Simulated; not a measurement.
# Sn2Pt: under pressure, part 4 of 4

How does Sn2Pt compress? Cell and atoms are relaxed at 6 pressures between -2 and 40 GPa.

DFT PBEsol, scalar-relativistic, plane waves, PAW. Earlier steps stand in the parts before.

**12. 20 GPa**

The COD entry's cell or inner coordinates are ideal or old and differ from later refinements, so a difference from it is no clean test against experiment.

File input.yaml:

```yaml
crystal:
  lattice:
    - [0.0, 3.0819585776, 3.0819585776]
    - [3.0819585776, 0.0, 3.0819585776]
    - [3.0819585776, 3.0819585776, 0.0]
  atoms:
    - { symbol: Sn, position: [0.25, 0.25, 0.25] }
    - { symbol: Sn, position: [0.75, 0.75, 0.75] }
    - { symbol: Pt, position: [0.0, 0.0, 0.0] }
basis:
  ecutwfc: 420
kpoints:
  mp_grid: { grid: [12, 12, 12] }
hamiltonian:
  xc: pbesol
scf:
  occupations: { method: gaussian, width: 0.1 }
output:
  forces: true
  stress: true
  eigenvalues: true
relax:
  adjacent_minimum: "off"
  f_tol: 0.008
  max_steps: 50
  cell: { stress_tol: 0.08, p_target: 20.0 }
```

The run is started by

```
$ dft run input.yaml --threads 1 --pin off --max-ram 1331MiB --backend cpu --events-out ev --progress --plain --runs-dir out
```

What it wrote:

```text
Warning: RAYON_NUM_THREADS=1 ignored (pool sized by the plan → 1); use --threads N
Engine: dft, aarch64-unknown-linux-gnu
Pseudopotentials: kind: paw
Pseudopotential: Sn, paw, valence charge 14, recommended cutoff 420 eV (normal), Sn.paw
Pseudopotential: Pt, paw, valence charge 18, recommended cutoff 420 eV (normal), Pt.paw
Functional definition: PBEsol
  exchange = pbesol_x
  correlation = pbesol_c
Crystal: 3 atoms, lattice volume = 58.548 Å³
Basis set: ecut = 420 eV, 1139 PW (Γ), exchange–correlation on 60×60×60 points (8 copies of the dense FFT grid, shifted against one another)
Bands: 28, of which v1, the nominal top of the filled ones, is band 23 counted from 1 (22 counted from 0)
Symmetry: 48 space group operations
Space group: Fm-3m (ITA 225), of the structure as read, at distance tolerance 3.9e-5 Å
k-points: 72 of 1728
Non-local potential: Sn, projectors of the file, l = 0: 2, l = 1: 2, l = 2: 2, l = 3: 2
Non-local potential: Pt, projectors of the file, l = 0: 3, l = 1: 2, l = 2: 2, l = 3: 1
PAW form: soft (Blöchl's): semilocal exchange-correlation on the pseudo side does not see the compensation charge
PAW frozen core: Sn, regenerated for the run's functional, and the local potential with it (the file was generated under x = pbe(κ = 0.804, μ = 0.2195149727645171), c = pbe(β = 0.06672455060314922))
PAW frozen core: Pt, regenerated for the run's functional, and the local potential with it (the file was generated under x = pbe(κ = 0.804, μ = 0.2195149727645171), c = pbe(β = 0.06672455060314922))
PAW one-centre angular grid: Sn, 590 points (default); XC on 64 Gauss nodes
PAW one-centre angular grid: Pt, 590 points (default); XC on 64 Gauss nodes
Initial density: superposition of atomic densities (neutral atoms: chi_scale 0, normalization atom), corrected by the library's trained network
Initial wavefunctions: pseudopotential atomic-orbital guess
Functional: x = pbesol(κ = 0.804, μ = 0.12345679012345678), c = pbesol(β = 0.046)
SCF iter   1: F=—  HF=-24284.279683 eV  |F-HF|=—  |Δ(HF+E_count)|=         —  Δρ=3.71e-3  dr2=5.79e-3  ethr=1.77e-3  ⟨swp⟩=6.2  Hψ=8592  notcnv=0
preconditioner: auto → Kerker (q_TF=auto, 2.621 Å⁻¹)  [metal: Δε(μ)=0.067 eV  Ē_g=17.818 eV  σ=0.100 eV  W_gap=0.34  n_scr=14 (ndim 8)  ℏωp=29.9 eV  f_vac=0.033  D(μ)=0.93/eV (n_scr^D=0)]
SCF iter   2: F=—  HF=-24284.276744 eV  |F-HF|=—  |Δ(HF+E_count)|=   2.94e-3  Δρ=1.64e-3  dr2=1.32e-3  ethr=1.26e-5  ⟨swp⟩=2.0  Hψ=3623  notcnv=0
SCF iter   3: F=—  HF=-24284.276277 eV  |F-HF|=—  |Δ(HF+E_count)|=   4.66e-4  Δρ=4.55e-4  dr2=1.71e-4  ethr=2.88e-6  ⟨swp⟩=2.0  Hψ=3265  notcnv=0
SCF iter   4: F=—  HF=-24284.276215 eV  |F-HF|=—  |Δ(HF+E_count)|=   6.24e-5  Δρ=1.27e-4  dr2=1.77e-5  ethr=3.72e-7  ⟨swp⟩=2.8  Hψ=3241  notcnv=0
SCF iter   5: F=—  HF=-24284.276213 eV  |F-HF|=—  |Δ(HF+E_count)|=   1.93e-6  Δρ=9.53e-5  dr2=5.62e-6  ethr=3.84e-8  ⟨swp⟩=2.0  Hψ=2613  notcnv=0
SCF iter   6: F=—  HF=-24284.276213 eV  |F-HF|=—  |Δ(HF+E_count)|=   3.60e-7  Δρ=3.28e-5  dr2=7.32e-7  ethr=1.22e-8  ⟨swp⟩=2.0  Hψ=2371  notcnv=0
SCF iter   7: F=-24284.276213 eV  HF=-24284.276213 eV  |F-HF|=5.80e-8  |Δ(HF+E_count)|=   5.98e-7  Δρ=1.02e-5  dr2=4.80e-8  ethr=2.17e-10  ⟨swp⟩=5.6  Hψ=9558  notcnv=0
SCF 1 converged in 7 iterations: F = -24284.276213 eV  dr2 = 4.80e-8
relax step   1: F+E_penalty+E_count = -24284.27621322 eV  Δ(F+E_penalty+E_count) = +0.000e0 eV  max|allowed force component| = 1.850e-17 eV/Å  Δτ_max = 0.0000 Å  P = +21.029 GPa  Ω = 58.548 Å³  (7 SCF iters, dr2 threshold 1.00e-7 eV, accepted)
[... 13 lines left out ...]
relax step   2: F+E_penalty+E_count = -24284.39316762 eV  Δ(F+E_penalty+E_count) = -1.170e-1 eV  max|allowed force component| = 1.542e-16 eV/Å  Δτ_max = 0.0000 Å  P = +17.759 GPa  Ω = 59.521 Å³  energy of the carried Pulay correction = -6.604e-4 eV  (5 SCF iters, dr2 threshold 3.00e-7 eV, rejected (line search))
[... 22 lines left out ...]
relax step   4: F+E_penalty+E_count = -24284.31492276 eV  Δ(F+E_penalty+E_count) = -1.876e-4 eV  max|allowed force component| = 8.404e-17 eV/Å  Δτ_max = 0.0000 Å  P = +19.978 GPa  Ω = 58.850 Å³  stress off target by 2.22e-2 GPa  SCF on the basis re-selected at this cell (its energy is not comparable with the rows above)  (4 SCF iters)
[... 1 line left out ...]
SCF converged after 4 iterations
Free energy (F): -24284.314923 eV
Harris-Foulkes:  -24284.314923 eV  (|F-HF|=0.00e0)
Internal energy: -24284.309959 eV  (E = F + TS)
E sigma→0 (E₀):  -24284.312441 eV
Entropy (-TS):   -0.004964 eV (-1.655 meV/atom)
Fermi energy:    17.061624 eV
--- Per-component energies (eV) ---
  E_band       = -274.985453
  E_kinetic    = 1025.958079
  E_local      = -3487.381203  (includes V_loc(G=0)·N_el)
  E_nonlocal   = 142.594781
  E_hartree    = 1778.570448
  E_xc         = -1023.827723
  E_vxc        = -503.319468  (∫ρ·V_xc dr)
  E_paw        = -17452.514389  (= ΣΔE_a)
  E_vpaw       = -1009.978461  (= ΣTr[D̂ρ^β])
  E_aug_tail   = 0.000201  (compensation charges beyond the density's cutoff)
  E_ewald      = -5268.566815
  E_core_change = 0.856661  (= ΣΔE_core)
  E_smearing   = -0.004964  (= −TS)
  E_closure    = 0.000000  (closes the sum)
  Σ components = -24284.314923   (vs F -24284.314923, Δ=0.00e0)
--- Forces (eV/Å), atoms counted from 1 ---
  atom   1  Sn    -0.00000000     0.00000000     0.00000000
  atom   2  Sn     0.00000000    -0.00000000    -0.00000000
  atom   3  Pt     0.00000000    -0.00000000     0.00000000
  max |Σ_I F_I| component: 1.85e-17 eV/Å
--- Stress (GPa, compression-positive) ---
       19.977757       0.000000      -0.000000
        0.000000      19.977757      -0.000000
       -0.000000      -0.000000      19.977757
  P = ⅓ Tr σ = 19.9778 GPa (199.778 kbar)
--- Band table (eV; the first three rows and the last of 72) ---
[... 4 lines left out ...]
--- Relaxed structure (3 steps of the walk, 2 accepted, 1 SCFs on fresh bases) ---
  F+E_penalty+E_count = -24284.31492276 eV   max|allowed force component| = 8.404e-17 eV/Å   (the final SCF, on the basis selected at the relaxed cell)
  cell:  # Å, volume = 58.8504 Å³
    - [2.165533113980626e-34, 3.0872601395218915, 3.0872601395218915]
    - [3.0872601395218915, -5.6049092361851485e-34, 3.0872601395218915]
    - [3.0872601395218915, 3.0872601395218915, -2.9298389189149636e-34]
  atoms:
    - { symbol: Sn, position: [0.25000000000000006, 0.25000000000000006, 0.25000000000000006] }
    - { symbol: Sn, position: [0.7500000000000001, 0.7500000000000001, 0.7500000000000001] }
    - { symbol: Pt, position: [1.190681850486767e-35, -2.896692975671679e-35, 1.11745084829282e-35] }
```

It took 30 s on 1 thread of an Arm CPU, shared host; peak memory 0.4 GiB.

Relaxation path:

```csv
step,E - E(step 1) (eV/cell),largest force component (eV/Å),pressure (GPa),volume (Å³)
1,0.0000,0.0000,21.03,58.55
2,-0.1170,0.0000,17.76,59.52
3,-0.0385,0.0000,19.98,58.85
4,-0.0387,0.0000,19.98,58.85
```

Step 1 is the start. Step 4 repeats the geometry before it on a plane-wave basis chosen anew for that cell, so its energy need not be comparable with the rows above. Step 2 was tried and not accepted.

Lengths and angles in the start's conventional setting:

«Before» is this run's own start.

|  | before | after | change |
| --- | --- | --- | --- |
| a (Å) | 6.164 | 6.175 | +0.2 % |
| b (Å) | 6.164 | 6.175 | +0.2 % |
| c (Å) | 6.164 | 6.175 | +0.2 % |
| volume (Å³/atom) | 19.52 | 19.62 | +0.5 % |
| shortest distance (Å) | 2.669 | 2.674 | +0.2 % |
| space group (0.01 Å) | Fm-3m | Fm-3m | same |

Forces and stress were held to the start's 48 operations: a distortion of lower symmetry was not tested.

**13. Target pressure 40 GPa**

input.yaml: that of step 12 with these lines changed.

```diff
@@ -2,5 +2,5 @@
   lattice:
-    - [0.0, 3.0819585776, 3.0819585776]
-    - [3.0819585776, 0.0, 3.0819585776]
-    - [3.0819585776, 3.0819585776, 0.0]
+    - [0.0, 3.0060212024, 3.0060212024]
+    - [3.0060212024, 0.0, 3.0060212024]
+    - [3.0060212024, 3.0060212024, 0.0]
   atoms:
@@ -25,2 +25,2 @@
   max_steps: 50
-  cell: { stress_tol: 0.08, p_target: 20.0 }
+  cell: { stress_tol: 0.08, p_target: 40.0 }
```

The run is started by

```
$ dft run input.yaml --threads 1 --pin off --max-ram 1331MiB --backend cpu --events-out ev --progress --plain --runs-dir out
```

What it wrote:

```text
Warning: RAYON_NUM_THREADS=1 ignored (pool sized by the plan → 1); use --threads N
[... 7 set-up lines as earlier in the session ...]
Crystal: 3 atoms, lattice volume = 54.326 Å³
Basis set: ecut = 420 eV, 1067 PW (Γ), exchange–correlation on 60×60×60 points (8 copies of the dense FFT grid, shifted against one another)
Bands: 28, of which v1, the nominal top of the filled ones, is band 23 counted from 1 (22 counted from 0)
[... 1 set-up line as earlier in the session ...]
Space group: Fm-3m (ITA 225), of the structure as read, at distance tolerance 3.8e-5 Å
k-points: 72 of 1728
[... 10 set-up lines as earlier in the session ...]
SCF iter   1: F=—  HF=-24283.499471 eV  |F-HF|=—  |Δ(HF+E_count)|=         —  Δρ=4.38e-3  dr2=6.80e-3  ethr=1.77e-3  ⟨swp⟩=6.2  Hψ=8611  notcnv=0
preconditioner: auto → Kerker (q_TF=auto, 2.654 Å⁻¹)  [metal: Δε(μ)=0.054 eV  Ē_g=18.323 eV  σ=0.100 eV  W_gap=0.28  n_scr=14 (ndim 8)  ℏωp=31.1 eV  f_vac=0.025  D(μ)=0.71/eV (n_scr^D=0)]
SCF iter   2: F=—  HF=-24283.496395 eV  |F-HF|=—  |Δ(HF+E_count)|=   3.08e-3  Δρ=1.88e-3  dr2=1.25e-3  ethr=1.48e-5  ⟨swp⟩=2.2  Hψ=3835  notcnv=0
SCF iter   3: F=—  HF=-24283.495879 eV  |F-HF|=—  |Δ(HF+E_count)|=   5.16e-4  Δρ=4.32e-4  dr2=9.10e-5  ethr=2.71e-6  ⟨swp⟩=2.1  Hψ=3271  notcnv=0
SCF iter   4: F=—  HF=-24283.495848 eV  |F-HF|=—  |Δ(HF+E_count)|=   3.13e-5  Δρ=8.03e-5  dr2=4.08e-6  ethr=1.98e-7  ⟨swp⟩=2.3  Hψ=3297  notcnv=0
SCF iter   5: F=—  HF=-24283.495847 eV  |F-HF|=—  |Δ(HF+E_count)|=   1.09e-6  Δρ=1.99e-5  dr2=2.06e-7  ethr=8.86e-9  ⟨swp⟩=2.0  Hψ=3315  notcnv=0
SCF iter   6: F=-24283.495847 eV  HF=-24283.495847 eV  |F-HF|=2.43e-9  |Δ(HF+E_count)|=   1.88e-8  Δρ=7.38e-6  dr2=4.60e-8  ethr=2.17e-10  ⟨swp⟩=6.6  Hψ=8392  notcnv=0
SCF 1 converged in 6 iterations: F = -24283.495847 eV  dr2 = 4.60e-8
relax step   1: F+E_penalty+E_count = -24283.49584656 eV  Δ(F+E_penalty+E_count) = +0.000e0 eV  max|allowed force component| = 3.084e-17 eV/Å  Δτ_max = 0.0000 Å  P = +39.456 GPa  Ω = 54.326 Å³  (6 SCF iters, dr2 threshold 1.00e-7 eV, accepted)
[... 11 lines left out ...]
relax step   2: F+E_penalty+E_count = -24283.40824867 eV  Δ(F+E_penalty+E_count) = +8.760e-2 eV  max|allowed force component| = 7.710e-17 eV/Å  Δτ_max = 0.0000 Å  P = +41.340 GPa  Ω = 53.977 Å³  energy of the carried Pulay correction = +3.019e-4 eV  (5 SCF iters, dr2 threshold 3.00e-7 eV, rejected (line search))
[... 20 lines left out ...]
relax step   4: F+E_penalty+E_count = -24283.47073971 eV  Δ(F+E_penalty+E_count) = +1.076e-4 eV  max|allowed force component| = 1.288e-16 eV/Å  Δτ_max = 0.0000 Å  P = +39.997 GPa  Ω = 54.225 Å³  stress off target by 3.15e-3 GPa  SCF on the basis re-selected at this cell (its energy is not comparable with the rows above)  (4 SCF iters)
[... 1 line left out ...]
SCF converged after 4 iterations
Free energy (F): -24283.470740 eV
Harris-Foulkes:  -24283.470740 eV  (|F-HF|=0.00e0)
Internal energy: -24283.467262 eV  (E = F + TS)
E sigma→0 (E₀):  -24283.469001 eV
Entropy (-TS):   -0.003478 eV (-1.159 meV/atom)
Fermi energy:    19.127372 eV
--- Per-component energies (eV) ---
  E_band       = -203.209337
  E_kinetic    = 1033.910678
  E_local      = -3271.816685  (includes V_loc(G=0)·N_el)
  E_nonlocal   = 143.181749
  E_hartree    = 1705.389108
  E_xc         = -1026.765786
  E_vxc        = -507.246602  (∫ρ·V_xc dr)
  E_paw        = -17453.907879  (= ΣΔE_a)
  E_vpaw       = -1012.017144  (= ΣTr[D̂ρ^β])
  E_aug_tail   = 0.000171  (compensation charges beyond the density's cutoff)
  E_ewald      = -5414.315278
  E_core_change = 0.856661  (= ΣΔE_core)
  E_smearing   = -0.003478  (= −TS)
  E_closure    = 0.000000  (closes the sum)
  Σ components = -24283.470740   (vs F -24283.470740, Δ=0.00e0)
--- Forces (eV/Å), atoms counted from 1 ---
  atom   1  Sn     0.00000000     0.00000000     0.00000000
  atom   2  Sn    -0.00000000    -0.00000000    -0.00000000
  atom   3  Pt     0.00000000    -0.00000000     0.00000000
  max |Σ_I F_I| component: 1.85e-17 eV/Å
--- Stress (GPa, compression-positive) ---
       39.996847       0.000000       0.000000
        0.000000      39.996847       0.000000
        0.000000       0.000000      39.996847
  P = ⅓ Tr σ = 39.9968 GPa (399.968 kbar)
--- Band table (eV; the first three rows and the last of 72) ---
[... 4 lines left out ...]
--- Relaxed structure (3 steps of the walk, 2 accepted, 1 SCFs on fresh bases) ---
  F+E_penalty+E_count = -24283.47073971 eV   max|allowed force component| = 1.288e-16 eV/Å   (the final SCF, on the basis selected at the relaxed cell)
  cell:  # Å, volume = 54.2246 Å³
    - [1.0190744065791179e-34, 3.004153892773387, 3.004153892773387]
    - [3.004153892773387, 1.0190744065791179e-34, 3.004153892773387]
    - [3.004153892773387, 3.004153892773387, 1.0190744065791179e-34]
  atoms:
    - { symbol: Sn, position: [0.25, 0.25, 0.25] }
    - { symbol: Sn, position: [0.7500000000000001, 0.7500000000000001, 0.7500000000000001] }
    - { symbol: Pt, position: [-2.601415737640226e-35, 1.2026855227465502e-35, 1.0219350973626758e-35] }
```

Run time: 25 s. Hardware: 1 thread of an Arm CPU, shared host; peak memory 0.4 GiB.

The steps of the relaxation:

| step | energy from step 1 (eV/cell) | largest force component (eV/Å) | pressure (GPa) | volume (Å³) |
| --- | --- | --- | --- | --- |
| 1 | 0.0000 | 0.0000 | 39.46 | 54.33 |
| 2 | 0.0876 | 0.0000 | 41.34 | 53.98 |
| 3 | 0.0250 | 0.0000 | 40.00 | 54.22 |
| 4 | 0.0251 | 0.0000 | 40.00 | 54.22 |

Step 1 is the start. Step 4 repeats the geometry before it on a plane-wave basis chosen anew for that cell, so its energy need not be comparable with the rows above. Step 2 was tried and not accepted.

Lengths and angles in the start's conventional setting:

«Before» is this run's own start.

|  | before | after | change |
| --- | --- | --- | --- |
| a (Å) | 6.012 | 6.008 | -0.1 % |
| b (Å) | 6.012 | 6.008 | -0.1 % |
| c (Å) | 6.012 | 6.008 | -0.1 % |
| volume (Å³/atom) | 18.11 | 18.07 | -0.2 % |
| shortest distance (Å) | 2.603 | 2.602 | -0.1 % |
| space group (0.01 Å) | Fm-3m | Fm-3m | same |

Forces and stress were held to the start's 48 operations: a distortion of lower symmetry was not tested.

**14. Changing settings: basis.precision f64, eigensolver.kind davidson**

File input.yaml:

```yaml
crystal:
  lattice:
    - [0.0, 3.0041538928, 3.0041538928]
    - [3.0041538928, 0.0, 3.0041538928]
    - [3.0041538928, 3.0041538928, 0.0]
  atoms:
    - { symbol: Sn, position: [0.25, 0.25, 0.25] }
    - { symbol: Sn, position: [0.75, 0.75, 0.75] }
    - { symbol: Pt, position: [0.0, 0.0, 0.0] }
basis:
  ecutwfc: 420
  precision: f64
kpoints:
  mp_grid: { grid: [12, 12, 12] }
hamiltonian:
  xc: pbesol
scf:
  occupations: { method: gaussian, width: 0.1 }
  eigensolver: { kind: davidson }
output:
  forces: true
  eigenvalues: true
  stress: true
```

The run is started by

```
$ dft run input.yaml --threads 1 --pin off --max-ram 1331MiB --backend cpu --events-out ev --progress --plain --runs-dir out
```

What it wrote, shortened:

```text
Warning: RAYON_NUM_THREADS=1 ignored (pool sized by the plan → 1); use --threads N
[...]
[... 4 set-up lines as earlier in the session ...]
[...]
Crystal: 3 atoms, lattice volume = 54.225 Å³
[...]
Fermi energy:    19.127377 eV
[...]
--- Forces (eV/Å), atoms counted from 1 ---
  atom   1  Sn     0.00000000     0.00000000     0.00000000
  atom   2  Sn     0.00000000     0.00000000    -0.00000000
  atom   3  Pt    -0.00000000     0.00000000    -0.00000000
[...]
--- Stress (GPa, compression-positive) ---
       39.996616      -0.000000      -0.000000
        0.000000      39.996616       0.000000
       -0.000000      -0.000000      39.996616
  P = ⅓ Tr σ = 39.9966 GPa (399.966 kbar)
--- Band table (eV; the first three rows and the last of 72) ---
[...]
```

It took 9.1 s on 1 thread of an Arm CPU, shared host; peak memory 0.36 GiB.

| run | ending | energy change | pressure (GPa) | gap (eV) | force (eV/Å) | cycles | time |
| --- | --- | --- | --- | --- | --- | --- | --- |
| step 13 | converged | 0 | 40.0 | 0.00 | 0.00 | - | 25 s |
| variant | converged | 0.0 meV/atom | 40.0 | 0.00 | 0.00 | 7 | 9.1 s |

Same state: the changed arithmetic precision and solver leaves the energy within 0.5 meV/atom.

**15. The series**

| P (GPa) | V (Å³/atom) | V/V0 | a (Å) | b (Å) | c (Å) | ΔH (eV/atom) |
| --- | --- | --- | --- | --- | --- | --- |
| -2 | 22.85 | 1.019 | 4.594 | 4.594 | 4.594 | -0.282 |
| 0 | 22.42 | 1.000 | 4.564 | 4.564 | 4.564 | 0.000 |
| 2 | 22.02 | 0.982 | 4.537 | 4.537 | 4.537 | 0.277 |
| 5 | 21.49 | 0.959 | 4.501 | 4.501 | 4.501 | 0.685 |
| 10 | 20.75 | 0.926 | 4.449 | 4.449 | 4.449 | 1.343 |
| 20 | 19.62 | 0.875 | 4.366 | 4.366 | 4.366 | 2.601 |
| 40 | 18.07 | 0.806 | 4.249 | 4.249 | 4.249 | 4.946 |

ΔH is E + PV over the energy at zero pressure; a, b and c are the vectors of the computed cell. 

**16. Outcome**

The summary covers parts 1 to 4. Changes of volume or cell count from the first structure of part 1.

| quantity | value |
| --- | --- |
| relaxed cell (conventional) | a = 6.455 Å, b = 6.455 Å, c = 6.455 Å, α = 90.00°, β = 90.00°, γ = 90.00° |
| space group (0.01 Å) | Fm-3m (No. 225) |
| volume | 22.42 Å³/atom |
| formation energy (elements from runs with the same settings, not shown) | -0.46 eV/atom |
| volume at 40 GPa | 18.07 Å³/atom, V/V0 = 0.806 |
| bulk modulus B0 (third-order Birch-Murnaghan) | 106 GPa |
| B0' | 5.2 |
| step 6, run with occupations.method fixed, width left out (against step 5) | converged, 7 SCF cycles; not a sound result |
| step 9, run with mixing.algorithm msr1, mixing.beta 0.9, mixing.ndim 8 (against step 8) | 0.0 meV/atom |
| step 11, run with starting moments, xc lda, hubbard.sites [{species: Pt, l: d, u_eff: 2.0}], hubbard.double_counting amf, spin_polarized true, ecutwfc left out (against step 10) | converged; the final volume goes from 62.26 to 61.11 Å³ |
| step 14, run with basis.precision f64, eigensolver.kind davidson (against step 13) | 0.0 meV/atom |

The relaxed volume is 1.4 % larger than at the start. At 40 GPa the crystal has lost 19.4 % of its volume. The points follow one equation of state, B0 = 106 GPa. The symmetry of the start is kept, so a transition to another structure would not show. The runs treat Pt without spin-orbit coupling.
